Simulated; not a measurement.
# GeH3− (triplet): correlated methods under varied settings at distance Ge1–H4 = 3.089 Å

Aim: run GeH3− (triplet) at one geometry under a spread of methods and options, and see what each costs and gives.

Program: an electronic-structure code, Gaussian basis. Level of theory: the settings change from run to run. These are calculated values, not measurements.

24 further runs of the same task are left out: 8 for a known fault of the program, 1 for a mislabelled method, 13 that didn't finish, 2 set aside as unsound or not needed.

### Step 1. The geometry

The geometry derives from a PBE0/def2-TZVPD stationary point (not a proven minimum). One bond is set to the value named and the two fragments are kept rigid. No spin-orbit coupling is included. The filled d shell of Ge may be among the frozen orbitals whatever the setting's name suggests; the logs give the count.

4 atoms, charge -1, spin multiplicity 3.

Atoms are counted from 1 here; the program's logs count them from 0.

Bond lengths: Ge1–H2 1.687 Å, Ge1–H3 1.687 Å. Angles: H2–Ge1–H3 120.0°.

### Step 2. CASCI(2,3)/6-31G

in.yaml

```yaml
crystal:
  periodic: [false, false, false]
  atoms:
    - {symbol: Ge, position_ang: [0.008892, 0.016430, 0.000060]}
    - {symbol: H, position_ang: [1.694797, 0.062918, -0.006440]}
    - {symbol: H, position_ang: [-0.874286, 1.453209, 0.011960]}
    - {symbol: H, position_ang: [-1.461335, -2.700232, -0.009830]}
basis:
  gaussian: {orbitals: 6-31G}
total_charge: -1
magnetization: {spin_polarized: false, initial_magnetization: 2}
correlation: {active_space: {window: {electrons: 2, orbitals: 3}, fixed_orbitals: true, states: [{multiplicity: 3, weights: [1, 1]}], root: 0}}
```

Started as:

```
$ dft run in.yaml --threads 1 --pin off --events-out ev --progress --plain --max-ram 2393MiB
```

Standard output:

```text
Functional definition: HF
  name "HF"
  cite "Fock, Z. Phys. 61, 126 (1930) doi:10.1007/BF01340294"
  parent pbe
  exchange = exact_x
  correlation = 0
577 factors; integrals over basis functions are off by at most 4.6e-8 eV
mean field evaluation 1: about -56505.2571 eV, gradient 1.3e1 eV
mean field evaluation 2: about -56505.2777 eV, gradient 1.3e1 eV
mean field evaluation 4: about -56507.3309 eV, gradient 3.0e0 eV
mean field evaluation 8: about -56507.7279 eV, gradient 6.7e-1 eV
mean field evaluation 16: about -56507.7311 eV, gradient 2.8e-5 eV
mean field evaluation 32: about -56505.9679 eV, gradient 1.2e0 eV
mean field -56507.73107099 eV, -2076.6208145429 hartree, gradient 7.1e-7 eV, S^2 2.000000; 3 other end points of the search recorded, 0 dependent functions left out
reference -56507.73107099 eV, -2076.6208145429 hartree; 19, 17 occupied and 16, 18 virtual orbitals, 577 factors
state -56507.73107099 eV, -2076.6208145429 hartree
state -56503.13612839 eV, -2076.4519535172 hartree
Total energy: -56507.73107099 eV, -2076.6208145429 hartree
```

Run time: 0.45 s. Hardware: 1 thread of Arm Neoverse V2, shared host.

From the report: 4 determinants; active occupations (of the averaged states) 1.00, 0.50, 0.50. With so small a space the active step adds no correlation: the energy is the mean field's.

### Step 3. MP2 on ROHF/6-31G

Changes to in.yaml since step 2:

```diff
@@ -11,2 +11,4 @@
 magnetization: {spin_polarized: false, initial_magnetization: 2}
-correlation: {active_space: {window: {electrons: 2, orbitals: 3}, fixed_orbitals: true, states: [{multiplicity: 3, weights: [1, 1]}], root: 0}}
+correlation: {method: mp2, electrons: outside_noble_gas}
+accuracy: high
+output: {forces: true}
```

The command is unchanged.

Standard output, shortened:

```text
Functional definition: HF
  name "HF"
  cite "Fock, Z. Phys. 61, 126 (1930) doi:10.1007/BF01340294"
  parent pbe
[...]
575 factors; integrals over basis functions are off by at most 3.7e-9 eV
[...]
mean field -56507.73107104 eV, -2076.6208145449 hartree, gradient 2.4e-8 eV, S^2 2.000000; 3 other end points of the search recorded, 0 dependent functions left out
[...]
14 core orbitals not correlated: weight in the atoms' cores, before any rotation towards them, 0.999 or more for the frozen orbitals, at most 0.001 for the correlated occupied ones
reference -56507.73107104 eV, -2076.6208145449 hartree; 5, 3 occupied and 16, 18 virtual orbitals, 575 factors
second order -1.36580873 eV of doubles, -0.04365635 eV of singles
[...]
Total energy: -56509.14053612 eV, -2076.6726114313 hartree
Atom 0 at     0.008892     0.016430     0.000060 Å, force    -0.705746    -1.304067    -0.004747 eV/Å
Atom 1 at     1.694797     0.062918    -0.006440 Å, force    -0.429045     1.032816     0.007728 eV/Å
Atom 2 at    -0.874286     1.453209     0.011960 Å, force     1.099326     0.205719    -0.003219 eV/Å
Atom 3 at    -1.461335    -2.700232    -0.009830 Å, force     0.035465     0.065532     0.000239 eV/Å
Dipole moment:     0.145512     0.268875     0.000979 e Å
```

Wall time 1.2 s (1 thread of Arm Neoverse V2, shared host).

### Step 4. CISD/aug-cc-pVDZ

Changes to in.yaml since step 3:

```diff
@@ -8,6 +8,6 @@
 basis:
-  gaussian: {orbitals: 6-31G}
+  gaussian: {orbitals: aug-cc-pVDZ}
 total_charge: -1
 magnetization: {spin_polarized: false, initial_magnetization: 2}
-correlation: {method: mp2, electrons: outside_noble_gas}
+correlation: {active_space: {ras: {orbitals: [3, 2, 44], electrons: 8, max_holes: 2, max_particles: 2}, fixed_orbitals: true}}
 accuracy: high
```

The command is unchanged.

Standard output, shortened:

```text
Functional definition: HF
  name "HF"
  cite "Fock, Z. Phys. 61, 126 (1930) doi:10.1007/BF01340294"
  parent pbe
[...]
1228 factors; integrals over basis functions are off by at most 4.8e-9 eV
[...]
mean field -56516.56220578 eV, -2076.9453527606 hartree, gradient 1.9e-8 eV, S^2 2.000000; 7 other end points of the search recorded, 0 dependent functions left out
reference -56516.56220578 eV, -2076.9453527606 hartree; 19, 17 occupied and 44, 46 virtual orbitals, 1228 factors
state -56520.13161699 eV, -2077.0765262031 hartree
[...]
Total energy: -56520.13161699 eV, -2077.0765262031 hartree
Atom 0 at     0.008892     0.016430     0.000060 Å, force    -0.513520    -0.948874    -0.003454 eV/Å
Atom 1 at     1.694797     0.062918    -0.006440 Å, force    -0.720812     0.849044     0.007831 eV/Å
Atom 2 at    -0.874286     1.453209     0.011960 Å, force     1.105054    -0.139047    -0.005246 eV/Å
Atom 3 at    -1.461335    -2.700232    -0.009830 Å, force     0.129278     0.238877     0.000870 eV/Å
Dipole moment:     0.159188     0.294144     0.001071 e Å
```

Run time: 8.5 s. Hardware: 1 thread of Arm Neoverse V2, shared host; peak memory 0.27 GiB.

From the report: 41,814 determinants.

### Step 5. NEVPT2(4,9)/def2-SVP

in.yaml

```yaml
crystal:
  periodic: [false, false, false]
  atoms:
    - {symbol: Ge, position_ang: [0.008892, 0.016430, 0.000060]}
    - {symbol: H, position_ang: [1.694797, 0.062918, -0.006440]}
    - {symbol: H, position_ang: [-0.874286, 1.453209, 0.011960]}
    - {symbol: H, position_ang: [-1.461335, -2.700232, -0.009830]}
basis:
  gaussian: {orbitals: def2-SVP}
total_charge: -1
magnetization: {spin_polarized: false, initial_magnetization: 2}
correlation: {method: sc_nevpt2, electrons: outside_noble_gas, active_space: {window: {electrons: 4, orbitals: 9}, states: [{multiplicity: 3, weights: [1, 1, 1]}], root: 1}}
accuracy: high
scf: {lower_state_search: full}
output: {forces: true}
```

The command is unchanged.

Standard output, shortened:

```text
Functional definition: HF
  name "HF"
  cite "Fock, Z. Phys. 61, 126 (1930) doi:10.1007/BF01340294"
  parent pbe
[...]
845 factors; integrals over basis functions are off by at most 4.6e-9 eV
[...]
mean field -56509.93072294 eV, -2076.7016502614 hartree, gradient 6.0e-8 eV, S^2 2.000000; 7 other end points of the search recorded, 0 dependent functions left out
reference -56509.93072294 eV, -2076.7016502614 hartree; 19, 17 occupied and 28, 30 virtual orbitals, 845 factors
state -56510.72873565 eV, -2076.7309766874 hartree
state -56508.36612673 eV, -2076.6441524112 hartree
state -56508.26515856 eV, -2076.6404418992 hartree
state -56510.72873565 eV, -2076.7309766874 hartree; corrected -56512.74129939 eV, -2076.8049370408 hartree
state -56508.36612673 eV, -2076.6441524112 hartree; corrected -56510.41861033 eV, -2076.7195797920 hartree
state -56508.26515856 eV, -2076.6404418992 hartree; corrected -56510.36372832 eV, -2076.7175629155 hartree
[...]
Total energy: -56510.41861033 eV, -2076.7195797920 hartree
Atom 0 at     0.008892     0.016430     0.000060 Å, force     0.890528     1.645503     0.005990 eV/Å
Atom 1 at     1.694797     0.062918    -0.006440 Å, force    -1.617918     0.012823     0.006572 eV/Å
Atom 2 at    -0.874286     1.453209     0.011960 Å, force     0.895647    -1.347424    -0.011431 eV/Å
Atom 3 at    -1.461335    -2.700232    -0.009830 Å, force    -0.168257    -0.310902    -0.001132 eV/Å
Dipole moment:    -0.101269    -0.187124    -0.000681 e Å
```

Wall time 13 s (1 thread of Arm Neoverse V2, shared host).

From the report: 340 determinants; active occupations (of the averaged states) 1.32, 1.31, 1.29, 0.04, 0.01, 0.01, 0.01, 0.00, 0.00.

### Step 6. CCSD on UHF/aug-cc-pVDZ

in.yaml

```yaml
crystal:
  periodic: [false, false, false]
  atoms:
    - {symbol: Ge, position_ang: [0.008892, 0.016430, 0.000060]}
    - {symbol: H, position_ang: [1.694797, 0.062918, -0.006440]}
    - {symbol: H, position_ang: [-0.874286, 1.453209, 0.011960]}
    - {symbol: H, position_ang: [-1.461335, -2.700232, -0.009830]}
basis:
  gaussian: {orbitals: aug-cc-pVDZ}
total_charge: -1
magnetization: {spin_polarized: true, initial_magnetization: 2}
hamiltonian: {pseudopotentials: {relativity: none}}
correlation: {method: ccsd, electrons: outside_noble_gas}
accuracy: high
```

Launched as before.

Standard output, shortened:

```text
Functional definition: HF
  name "HF"
  cite "Fock, Z. Phys. 61, 126 (1930) doi:10.1007/BF01340294"
  parent pbe
[...]
1228 factors; integrals over basis functions are off by at most 4.8e-9 eV
[...]
mean field -56516.73102616 eV, -2076.9515567951 hartree, gradient 1.5e-8 eV, S^2 2.045829; 20 other end points of the search recorded, 0 dependent functions left out
determinant -56516.73102616 eV, -2076.9515567951 hartree, with singles and doubles -56520.39328906 eV, -2077.0861424742 hartree
determinant -56514.91898839 eV, -2076.8849656355 hartree, with singles and doubles -56518.46946498 eV, -2077.0154432434 hartree
determinant -56514.86353680 eV, -2076.8829278271 hartree, with singles and doubles -56518.54174795 eV, -2077.0180995935 hartree
determinant -56514.59573417 eV, -2076.8730862621 hartree, with singles and doubles -56518.13381101 eV, -2077.0031081876 hartree
[...]
determinant -56513.59334971 eV, -2076.8362493123 hartree, with singles and doubles -56517.15226064 eV, -2076.9670368770 hartree
determinant -56513.54995195 eV, -2076.8346544742 hartree, with singles and doubles -56516.61847564 eV, -2076.9474206399 hartree
determinant -56513.47836854 eV, -2076.8320238324 hartree, with singles and doubles -56516.97207885 eV, -2076.9604153181 hartree
determinant -56513.27517266 eV, -2076.8245565216 hartree, with singles and doubles -56516.34047537 eV, -2076.9372043183 hartree
14 core orbitals not correlated: weight in the atoms' cores, before any rotation towards them, 1.000 or more for the frozen orbitals, at most 0.000 for the correlated occupied ones
reference -56516.73102616 eV, -2076.9515567951 hartree; 5, 3 occupied and 44, 46 virtual orbitals, 1228 factors
second order -2.83741897 eV of doubles, -0.00000000 eV of singles
cycle   1  -3.63937333 eV  change   -1.2e-1 eV  update   2.2e-2
[...]
cycle  28  -3.66648904 eV  change   1.7e-10 eV  update  6.8e-10
Total energy: -56520.39751520 eV, -2077.0862977820 hartree
```

It took 24 s on 1 thread of Arm Neoverse V2, shared host.

From the report: ⟨S²⟩ of the determinant 2.046 (pure triplet: 2.00); correlation -3.6665 eV; T1 0.036; largest double amplitude 0.05.

### Step 7. The runs in one table


```
                                              level         correlated  functions  energy (eV)  from UCCSDT(Q) (meV)    time
       CASCI(2,3)/6-31G (lowest root of an average)                            35  -56507.7311                        0.45 s
                                  MP2 on ROHF/6-31G  outside noble gas         35  -56509.1405                         1.2 s
                                   CISD/aug-cc-pVDZ  outside noble gas         63  -56520.1316                 435.1   8.5 s
NEVPT2(4,9)/def2-SVP (excited root 1 of an average)  outside noble gas         47  -56510.4186                          13 s
                            CCSD on UHF/aug-cc-pVDZ  outside noble gas         63  -56520.3975                          24 s
```

### Step 8. Results

| quantity | value |
| --- | --- |
| runs | 5 |
| quickest | CASCI(2,3)/6-31G (lowest root of an average), 0.45 s |
| slowest | CCSD on UHF/aug-cc-pVDZ, 24 s |

**Reading.** Total energies in different bases, with other cores or another treatment of relativity can't be set against each other. CCSD on UHF/aug-cc-pVDZ took 52 times as long as CASCI(2,3)/6-31G (lowest root of an average); the jobs differ in more than the method.
